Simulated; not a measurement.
# Si3C: a trial structure relaxed, part 3 of 3

Aim: relax a trial structure of Si3C and see where it ends.

DFT PBE, scalar-relativistic, plane waves, PAW. The steps go on from the part before.

### Step 7. Relaxing again on a mesh for the new cell

The input, input.yaml:

```yaml
crystal:
  lattice:
    - [2.8872474538, 0.0, 0.0]
    - [-1.4436237269, 2.500429642, 0.0]
    - [0.0, 0.0, 6.6546277346]
  atoms:
    - { symbol: Si, position: [0.3333333333, 0.6666666667, 0.5] }
    - { symbol: Si, position: [0.6666666667, 0.3333333333, 0.1831177543] }
    - { symbol: Si, position: [0.6666666667, 0.3333333333, 0.8168822457] }
    - { symbol: C, position: [0.3333333333, 0.6666666667, 0.0] }
basis:
  ecutwfc: 420
kpoints:
  mp_grid: { grid: [18, 18, 8] }
hamiltonian:
  xc: pbe
scf:
  occupations: { method: gaussian, width: 0.1 }
output:
  forces: true
  stress: true
  eigenvalues: true
  write_density: true
  write_potential: true
  elf: true
  volumetric_format: npy
relax:
  adjacent_minimum: "off"
  f_tol: 0.01
  max_steps: 80
  cell: { stress_tol: 0.05 }
```

Command:

```
> dft run input.yaml --threads 1 --pin off --max-ram 2560MiB --backend cpu --events-out ev --progress --plain --runs-dir out
```

The program printed:

```text
Warning: RAYON_NUM_THREADS=1 ignored (pool sized by the plan → 1); use --threads N
Engine: dft, x86_64-unknown-linux-gnu
Pseudopotentials: kind: paw
Pseudopotential: Si, paw, valence charge 4, recommended cutoff 420 eV (normal), Si.paw
Pseudopotential: C, paw, valence charge 4, recommended cutoff 420 eV (normal), C.paw
Functional definition: PBE
  parameter kappa = 0.804
  parameter beta = 0.06672455060314922
  exchange = pbe_x(kappa = kappa, mu = beta*pi^2/3)
  correlation = pbe_c(beta = beta)
Crystal: 4 atoms, lattice volume = 48.042 Å³
Basis set: ecut = 420 eV, 935 PW (Γ), exchange–correlation on 40×40×90 points (8 copies of the dense FFT grid, shifted against one another)
Bands: 12, of which v1, the nominal top of the filled ones, is band 8 counted from 1 (7 counted from 0)
Symmetry: 12 space group operations
Space group: P-6m2 (ITA 187), of the structure as read, at distance tolerance 3.6e-5 Å
k-points: 185 of 2592 (time reversal used)
Non-local potential: Si, projectors of the file, l = 0: 2, l = 1: 2, l = 2: 2
Non-local potential: C, projectors of the file, l = 0: 2, l = 1: 2, l = 2: 1
PAW form: soft (Blöchl's): semilocal exchange-correlation on the pseudo side does not see the compensation charge
PAW one-centre angular grid: Si, 110 points (default); XC on 64 Gauss nodes
PAW one-centre angular grid: C, 110 points (default); XC on 64 Gauss nodes
Initial density: superposition of atomic densities (neutral atoms: chi_scale 0, normalization atom), corrected by the library's trained network
Initial wavefunctions: pseudopotential atomic-orbital guess
Functional: x = pbe(κ = 0.804, μ = 0.2195149727645171), c = pbe(β = 0.06672455060314922)
SCF iter   1: F=—  HF=-2155.540347 eV  |F-HF|=—  |Δ(HF+E_count)|=         —  Δρ=4.86e-3  dr2=4.18e-2  ethr=1.77e-3  ⟨swp⟩=5.3  Hψ=14453  notcnv=0
preconditioner: auto → none  [metal: Δε(μ)=0.012 eV  Ē_g=9.497 eV  σ=0.100 eV  W_gap=0.06  n_scr=4 (ndim 8)  ℏωp=21.4 eV  f_vac=0.000  D(μ)=1.28/eV (n_scr^D=4)  sad-step TF]
SCF iter   2: F=—  HF=-2155.539036 eV  |F-HF|=—  |Δ(HF+E_count)|=   1.31e-3  Δρ=3.53e-3  dr2=3.10e-2  ethr=2.61e-4  ⟨swp⟩=1.0  Hψ=3700  notcnv=0  defer=1
SCF iter   3: F=—  HF=-2155.533847 eV  |F-HF|=—  |Δ(HF+E_count)|=   5.19e-3  Δρ=8.05e-4  dr2=1.18e-3  ethr=1.94e-4  ⟨swp⟩=2.0  Hψ=2826  notcnv=0  defer=1
SCF iter   4: F=—  HF=-2155.533710 eV  |F-HF|=—  |Δ(HF+E_count)|=   1.37e-4  Δρ=2.13e-4  dr2=1.43e-5  ethr=7.36e-6  ⟨swp⟩=1.7  Hψ=2984  notcnv=0  defer=1
SCF iter   5: F=—  HF=-2155.533716 eV  |F-HF|=—  |Δ(HF+E_count)|=   6.17e-6  Δρ=5.53e-5  dr2=1.01e-6  ethr=8.93e-8  ⟨swp⟩=2.5  Hψ=3562  notcnv=0  defer=3
SCF iter   6: F=-2155.533716 eV  HF=-2155.533716 eV  |F-HF|=9.60e-9  |Δ(HF+E_count)|=   3.96e-7  Δρ=7.75e-6  dr2=2.71e-8  ethr=6.25e-10  ⟨swp⟩=10.3  Hψ=17597  notcnv=0
SCF 1 converged in 6 iterations: F = -2155.533716 eV  dr2 = 2.71e-8
relax step   1: F+E_penalty+E_count = -2155.53371629 eV  Δ(F+E_penalty+E_count) = +0.000e0 eV  max|allowed force component| = 3.088e-2 eV/Å  Δτ_max = 0.0000 Å  P = +0.036 GPa  Ω = 48.042 Å³  (6 SCF iters, dr2 threshold 1.00e-7 eV, accepted)
Crystal: 4 atoms, lattice volume = 48.025 Å³
Initial density: handed on by an earlier stage of this run
Initial wavefunctions: those handed on with the density
iter 1 solved again at ethr=3.83e-7 eV; its pass at ethr=3.10e-3 eV (dr2=6.13e-5 eV) is discarded
SCF iter   1: F=—  HF=-2155.533902 eV  |F-HF|=—  |Δ(HF+E_count)|=         —  Δρ=2.21e-4  dr2=6.29e-5  ethr=3.83e-7  ⟨swp⟩=2.2  Hψ=14738  notcnv=0
preconditioner: auto → none  [metal: Δε(μ)=0.024 eV  Ē_g=9.460 eV  σ=0.100 eV  W_gap=0.13  n_scr=4 (ndim 8)  ℏωp=21.4 eV  f_vac=0.000  D(μ)=1.22/eV (n_scr^D=4)]
SCF iter   2: F=—  HF=-2155.533896 eV  |F-HF|=—  |Δ(HF+E_count)|=   6.26e-6  Δρ=6.98e-5  dr2=1.83e-6  ethr=3.83e-7  ⟨swp⟩=1.9  Hψ=2706  notcnv=0
SCF iter   3: F=—  HF=-2155.533896 eV  |F-HF|=—  |Δ(HF+E_count)|=   1.72e-7  Δρ=2.54e-5  dr2=2.68e-7  ethr=1.14e-8  ⟨swp⟩=2.2  Hψ=3163  notcnv=0
iter 4 did not close the SCF: its close was put off for the readings that it lacked (scf_convergence_deferred on its scf_iter line)
SCF iter   4: F=-2155.533896 eV  HF=-2155.533896 eV  |F-HF|=4.55e-12  |Δ(HF+E_count)|=   1.40e-8  Δρ=3.65e-6  dr2=4.14e-9  ethr=1.68e-9  ⟨swp⟩=2.1  Hψ=2945  notcnv=0
iter 5 did not close the SCF: its close was put off for the readings that it lacked (scf_convergence_deferred on its scf_iter line)
SCF iter   5: F=-2155.533896 eV  HF=-2155.533896 eV  |F-HF|=7.73e-12  |Δ(HF+E_count)|=  9.14e-10  Δρ=6.80e-7  dr2=1.37e-10  ethr=2.58e-11  ⟨swp⟩=2.5  Hψ=3625  notcnv=0
SCF iter   6: F=-2155.533896 eV  HF=-2155.533896 eV  |F-HF|=1.82e-12  |Δ(HF+E_count)|=  2.55e-11  Δρ=7.79e-8  dr2=2.57e-12  ethr=1.00e-12  ⟨swp⟩=4.0  Hψ=10326  notcnv=0
SCF 2 converged in 6 iterations: F = -2155.533896 eV  dr2 = 2.57e-12
relax step   2: F+E_penalty+E_count = -2155.53389572 eV  Δ(F+E_penalty+E_count) = -1.794e-4 eV  max|allowed force component| = 3.257e-2 eV/Å  Δτ_max = 0.0014 Å  P = +0.032 GPa  Ω = 48.025 Å³  energy of the carried Pulay correction = +1.287e-5 eV  (6 SCF iters, accepted)
Crystal: 4 atoms, lattice volume = 47.935 Å³
iter 1 solved again at ethr=8.38e-6 eV; its pass at ethr=3.10e-3 eV (dr2=1.34e-3 eV) is discarded
SCF iter   1: F=—  HF=-2155.535376 eV  |F-HF|=—  |Δ(HF+E_count)|=         —  Δρ=1.06e-3  dr2=1.37e-3  ethr=8.38e-6  ⟨swp⟩=2.4  Hψ=15211  notcnv=0
preconditioner: auto → none  [metal: Δε(μ)=0.030 eV  Ē_g=9.455 eV  σ=0.100 eV  W_gap=0.17  n_scr=4 (ndim 8)  ℏωp=21.5 eV  f_vac=0.000  D(μ)=1.16/eV (n_scr^D=4)]
SCF iter   2: F=—  HF=-2155.535139 eV  |F-HF|=—  |Δ(HF+E_count)|=   2.36e-4  Δρ=3.44e-4  dr2=4.40e-5  ethr=8.38e-6  ⟨swp⟩=1.9  Hψ=2698  notcnv=0
SCF iter   3: F=—  HF=-2155.535136 eV  |F-HF|=—  |Δ(HF+E_count)|=   3.85e-6  Δρ=1.27e-4  dr2=6.63e-6  ethr=2.75e-7  ⟨swp⟩=2.2  Hψ=3139  notcnv=0
iter 4 did not close the SCF: its close was put off for the readings that it lacked (scf_convergence_deferred on its scf_iter line)
SCF iter   4: F=-2155.535135 eV  HF=-2155.535135 eV  |F-HF|=2.41e-9  |Δ(HF+E_count)|=   3.18e-7  Δρ=1.80e-5  dr2=9.86e-8  ethr=4.14e-8  ⟨swp⟩=2.1  Hψ=2970  notcnv=0
iter 5 did not close the SCF: its close was put off for the readings that it lacked (scf_convergence_deferred on its scf_iter line)
SCF iter   5: F=-2155.535135 eV  HF=-2155.535135 eV  |F-HF|=3.25e-10  |Δ(HF+E_count)|=   2.44e-8  Δρ=3.30e-6  dr2=3.34e-9  ethr=6.16e-10  ⟨swp⟩=2.5  Hψ=3566  notcnv=0
SCF iter   6: F=-2155.535135 eV  HF=-2155.535135 eV  |F-HF|=2.36e-11  |Δ(HF+E_count)|=  5.90e-10  Δρ=3.94e-7  dr2=6.35e-11  ethr=2.09e-11  ⟨swp⟩=4.8  Hψ=11752  notcnv=0
SCF 3 converged in 6 iterations: F = -2155.535135 eV  dr2 = 6.35e-11
relax step   3: F+E_penalty+E_count = -2155.53513533 eV  Δ(F+E_penalty+E_count) = -1.240e-3 eV  max|allowed force component| = 8.906e-3 eV/Å  Δτ_max = 0.0077 Å  P = +0.009 GPa  Ω = 47.935 Å³  energy of the carried Pulay correction = +8.032e-5 eV  (6 SCF iters, dr2 threshold 1.02e-7 eV, accepted)
[... 12 lines left out ...]
relax step   4: F+E_penalty+E_count = -2155.53563660 eV  Δ(F+E_penalty+E_count) = -5.013e-4 eV  max|allowed force component| = 6.500e-2 eV/Å  Δτ_max = 0.0013 Å  P = +0.007 GPa  Ω = 47.939 Å³  energy of the carried Pulay correction = +7.723e-5 eV  (6 SCF iters, dr2 threshold 4.00e-7 eV, accepted)
[... 13 lines left out ...]
relax step   5: F+E_penalty+E_count = -2155.53575438 eV  Δ(F+E_penalty+E_count) = -1.178e-4 eV  max|allowed force component| = 1.476e-1 eV/Å  Δτ_max = 0.0125 Å  P = +0.166 GPa  Ω = 47.818 Å³  energy of the carried Pulay correction = +1.680e-4 eV  (6 SCF iters, dr2 threshold 2.64e-7 eV, accepted)
[... 13 lines left out ...]
relax step   6: F+E_penalty+E_count = -2155.53691563 eV  Δ(F+E_penalty+E_count) = -1.161e-3 eV  max|allowed force component| = 4.157e-2 eV/Å  Δτ_max = 0.0046 Å  P = -0.077 GPa  Ω = 47.896 Å³  energy of the carried Pulay correction = +1.100e-4 eV  (6 SCF iters, dr2 threshold 4.00e-7 eV, accepted)
[... 12 lines left out ...]
relax step   7: F+E_penalty+E_count = -2155.53712142 eV  Δ(F+E_penalty+E_count) = -2.058e-4 eV  max|allowed force component| = 2.270e-4 eV/Å  Δτ_max = 0.0042 Å  P = -0.010 GPa  Ω = 47.829 Å³  energy of the carried Pulay correction = +1.601e-4 eV  (6 SCF iters, dr2 threshold 1.08e-7 eV, accepted)
[... 11 lines left out ...]
relax step   8: F+E_penalty+E_count = -2155.53712857 eV  Δ(F+E_penalty+E_count) = -7.142e-6 eV  max|allowed force component| = 4.729e-4 eV/Å  Δτ_max = 0.0008 Å  P = -0.000 GPa  Ω = 47.829 Å³  energy of the carried Pulay correction = +1.597e-4 eV  (6 SCF iters, accepted)
Initial wavefunctions: pseudopotential atomic-orbital guess (no wavefunctions were taken with the density)
iter 1 solved again at ethr=6.02e-8 eV; its pass at ethr=3.10e-3 eV (dr2=9.63e-6 eV) is discarded
SCF iter   1: F=—  HF=-2155.537029 eV  |F-HF|=—  |Δ(HF+E_count)|=         —  Δρ=3.52e-5  dr2=6.17e-8  ethr=6.02e-8  ⟨swp⟩=3.1  Hψ=21256  notcnv=0
preconditioner: auto → none  [metal: Δε(μ)=0.004 eV  Ē_g=9.454 eV  σ=0.100 eV  W_gap=0.02  n_scr=4 (ndim 8)  ℏωp=21.5 eV  f_vac=0.000  D(μ)=1.24/eV (n_scr^D=4)]
SCF iter   2: F=—  HF=-2155.537038 eV  |F-HF|=—  |Δ(HF+E_count)|=   8.46e-6  Δρ=1.80e-5  dr2=1.55e-8  ethr=3.86e-10  ⟨swp⟩=2.0  Hψ=3703  notcnv=0
SCF iter   3: F=—  HF=-2155.537038 eV  |F-HF|=—  |Δ(HF+E_count)|=   1.05e-7  Δρ=2.29e-6  dr2=4.53e-9  ethr=9.67e-11  ⟨swp⟩=2.0  Hψ=3667  notcnv=0
SCF iter   4: F=—  HF=-2155.537038 eV  |F-HF|=—  |Δ(HF+E_count)|=  4.89e-10  Δρ=4.51e-7  dr2=7.48e-11  ethr=2.83e-11  ⟨swp⟩=2.0  Hψ=2754  notcnv=0
iter 5 did not close the SCF: its close was put off for the readings that it lacked (scf_convergence_deferred on its scf_iter line)
SCF iter   5: F=-2155.537038 eV  HF=-2155.537038 eV  |F-HF|=9.09e-13  |Δ(HF+E_count)|=  8.64e-12  Δρ=2.00e-7  dr2=9.38e-12  ethr=1.00e-12  ⟨swp⟩=1.6  Hψ=2666  notcnv=0
SCF iter   6: F=-2155.537038 eV  HF=-2155.537038 eV  |F-HF|=0.00e0  |Δ(HF+E_count)|=  3.18e-12  Δρ=2.24e-8  dr2=1.98e-13  ethr=1.00e-12  ⟨swp⟩=4.0  Hψ=9316  notcnv=0
SCF 9 converged in 6 iterations: F = -2155.537038 eV  dr2 = 1.98e-13
relax step   9: F+E_penalty+E_count = -2155.53703789 eV  Δ(F+E_penalty+E_count) = +9.067e-5 eV  max|allowed force component| = 7.239e-4 eV/Å  Δτ_max = 0.0000 Å  P = -0.007 GPa  Ω = 47.829 Å³  stress off target by 4.14e-2 GPa  SCF on the basis re-selected at this cell (its energy is not comparable with the rows above)  (6 SCF iters)
basis re-selected at this cell: Δ(F+E_penalty+E_count) = +9.067e-5 eV, ΔP = -0.007 GPa vs the last step (what re-selecting the basis moved, of the pressure what is left beyond the Pulay correction that the steps carried, after the strain that the cell walked since its last selection, with what the two solves' SCF thresholds leave and, on support functions, any second-order correction that the steps lacked; it is no measure of the basis error at this ecutwfc). This SCF's stress stands 4.14e-2 GPa from its target on what of the cell is left free (relax.cell.stress_tol is 5.00e-2 GPa) and its largest allowed force component is 7.24e-4 eV/Å (relax.f_tol is 1.00e-2 eV/Å): within both
SCF converged after 6 iterations
Free energy (F): -2155.537038 eV
Harris-Foulkes:  -2155.537038 eV  (|F-HF|=0.00e0)
Internal energy: -2155.530821 eV  (E = F + TS)
E sigma→0 (E₀):  -2155.533929 eV
Entropy (-TS):   -0.006217 eV (-1.554 meV/atom)
Fermi energy:    11.407784 eV
--- Per-component energies (eV) ---
  E_band       = 77.684686
  E_kinetic    = 215.650948
  E_local      = -137.152596  (includes V_loc(G=0)·N_el)
  E_nonlocal   = 101.733571
  E_hartree    = 57.153759
  E_xc         = -217.296292
  E_vxc        = -204.814837  (∫ρ·V_xc dr)
  E_paw        = -1635.479375  (= ΣΔE_a)
  E_vpaw       = -12.039944  (= ΣTr[D̂ρ^β])
  E_aug_tail   = 0.000025  (compensation charges beyond the density's cutoff)
  E_ewald      = -540.140861
  E_smearing   = -0.006217  (= −TS)
  E_closure    = -0.000000  (closes the sum)
  Σ components = -2155.537038   (vs F -2155.537038, Δ=0.00e0)
--- Forces (eV/Å), atoms counted from 1 ---
  atom   1  Si    -0.00000000    -0.00000000    -0.00000000
  atom   2  Si     0.00000000     0.00000000     0.00072392
  atom   3  Si     0.00000000     0.00000000    -0.00072392
  atom   4  C      0.00000000    -0.00000000    -0.00000000
  max |Σ_I F_I| component: 2.96e-16 eV/Å
--- Stress (GPa, compression-positive) ---
        0.010163      -0.000000       0.000000
       -0.000000       0.010163       0.000000
        0.000000       0.000000      -0.041386
  P = ⅓ Tr σ = -0.0070 GPa (-0.070 kbar)
--- Band table (eV; the first three rows and the last of 185) ---
  k-point 0: bands = ["-5.5007", "-0.8475", "-0.5456", "7.5171", "9.3249", "10.3729", "10.3729", "16.1645", "17.4458", "17.4458", "18.4136", "18.4136"]
  k-point 1: bands = ["-5.4863", "-1.3567", "0.0933", "6.7304", "10.1618", "10.3738", "10.3738", "16.1642", "17.4556", "17.4556", "18.2205", "18.2205"]
  k-point 2: bands = ["-5.4502", "-1.8428", "0.9743", "5.4862", "10.3759", "10.3759", "11.5373", "16.1548", "17.4681", "17.4681", "17.8085", "17.9856"]
  k-point 184: bands = ["-0.4173", "1.5122", "3.8970", "4.0785", "4.9969", "6.5909", "8.0174", "9.4634", "9.5868", "11.4880", "11.9144", "12.0454"]
--- Relaxed structure (8 steps of the walk, 8 accepted, 1 SCFs on fresh bases) ---
  F+E_penalty+E_count = -2155.53703789 eV   max|allowed force component| = 7.239e-4 eV/Å   (the final SCF, on the basis selected at the relaxed cell)
  cell:  # Å, volume = 47.8294 Å³
    - [2.903999147516801, 1.630798498066403e-32, 5.384282340078713e-19]
    - [-1.4519995737584006, 2.5149370343179034, -2.6921411700393554e-19]
    - [1.2409880055160111e-18, 2.3503480996147046e-34, 6.548950894433822]
  atoms:
    - { symbol: Si, position: [0.3333333333333332, 0.6666666666666665, 0.49999999999999994] }
    - { symbol: Si, position: [0.6666666666666666, 0.33333333333333326, 0.18639889456383424] }
    - { symbol: Si, position: [0.6666666666666666, 0.33333333333333326, 0.8136011054361657] }
    - { symbol: C, position: [0.3333333333333332, 0.6666666666666665, -3.258490829917699e-20] }
```

Wall time 3.5 min (1 thread of Intel Xeon at 2.50GHz (Skylake/Cascade Lake), shared host); peak memory 0.46 GiB.

The steps of the relaxation:

```csv
step,energy from step 1 (eV/cell),largest force component (eV/Å),pressure (GPa),volume (Å³)
1,0.0000,0.0309,0.04,48.04
2,-0.0002,0.0326,0.03,48.02
3,-0.0014,0.0089,0.01,47.94
4,-0.0019,0.0650,0.01,47.94
5,-0.0020,0.1476,0.17,47.82
6,-0.0032,0.0416,-0.08,47.90
7,-0.0034,0.0002,-0.01,47.83
8,-0.0034,0.0005,0.00,47.83
9,-0.0033,0.0007,-0.01,47.83
```

Step 1 is the start. Step 9 repeats the geometry before it on a plane-wave basis chosen anew for that cell, so its energy need not be comparable with the rows above.

|  | before | after | change |
| --- | --- | --- | --- |
| a (Å) | 2.887 | 2.904 | +0.6 % |
| b (Å) | 2.887 | 2.904 | +0.6 % |
| c (Å) | 6.655 | 6.549 | -1.6 % |
| volume (Å³/atom) | 12.01 | 11.96 | -0.4 % |
| shortest distance (Å) | 2.065 | 2.074 | +0.4 % |
| space group (0.01 Å) | P-6m2 | P-6m2 | same |

The run keeps the 12 symmetry operations of the start, so it could not have lowered the symmetry.

Density in a lattice plane of the grid's cell (edges 2.90 and 6.55 Å, at 0.667 of the third edge), which holds Si and C.

Ten even steps from ' ' (0.07 e/Å³) to '@' (1.75 e/Å³):
```
::==##%%%%**--......
::--==++++--::......
......::::..........
......    ..........
....        ........
....................
................    
................    
......    ......    
....      ......    
......    ......    
................    
................    
....................
....        ........
......    ..........
......::::..........
::--==++++--::......
::==##%%%%**--......
::++@@@@@@%%==......
```
Columns run along the first of these edges and rows up along the second, over one cell in 10 and 20 even steps from the bottom left corner. Atoms in the plane (fractional): Si at (0.33, 0.50), C at (0.33, 1.00).

ELF in the same plane.

Values, 12 rows by 6 columns:
```
0.63 0.76 0.61 0.76 0.63 0.35
0.56 0.44 0.35 0.44 0.56 0.49
0.57 0.30 0.18 0.30 0.57 0.64
0.53 0.59 0.62 0.59 0.53 0.50
0.60 0.66 0.51 0.66 0.60 0.37
0.63 0.43 0.68 0.43 0.63 0.40
0.60 0.66 0.51 0.66 0.60 0.37
0.53 0.59 0.62 0.59 0.53 0.50
0.57 0.30 0.18 0.30 0.57 0.64
0.56 0.44 0.35 0.44 0.56 0.49
0.63 0.76 0.61 0.76 0.63 0.35
0.63 0.63 0.01 0.63 0.63 0.22
```
Columns run along the first of these edges and rows up along the second, over one cell in 6 and 12 even steps from the bottom left corner. Atoms in the plane (fractional): Si at (0.33, 0.50), C at (0.33, 1.00).

Both are smooth fields of the valence electrons: close to the nuclei they are not physical.

Maxima of ELF outside the ion cores: 0.85 on the C–Si line, 0.8 Å from C; 0.75 on the Si–Si line, 0.9 Å from Si.

### Step 8. Results

The summary covers parts 1 to 3. Changes of volume or cell count from the first structure of part 1.

```
                              quantity                                                                       value
symmetry at the end (tolerance 0.05 Å)                                                 space group P-6m2 (No. 187)
                     conventional cell  a = 2.904 Å, b = 2.904 Å, c = 6.549 Å, α = 90.00°, β = 90.00°, γ = 120.00°
                                volume                                                               11.96 Å³/atom
              energy over the elements                                                               +0.71 eV/atom
                       gap on the mesh                                                                none (metal)
```

**Reading.** The space group P-6m2 (No. 187) is kept, and the volume per atom shrinks by 18.1 % from the first guess. The formation energy is positive, so the separate elements lie lower. No finished test with a distortion of lower symmetry is shown, so the end may be a saddle point. Other magnetic orders were not searched.
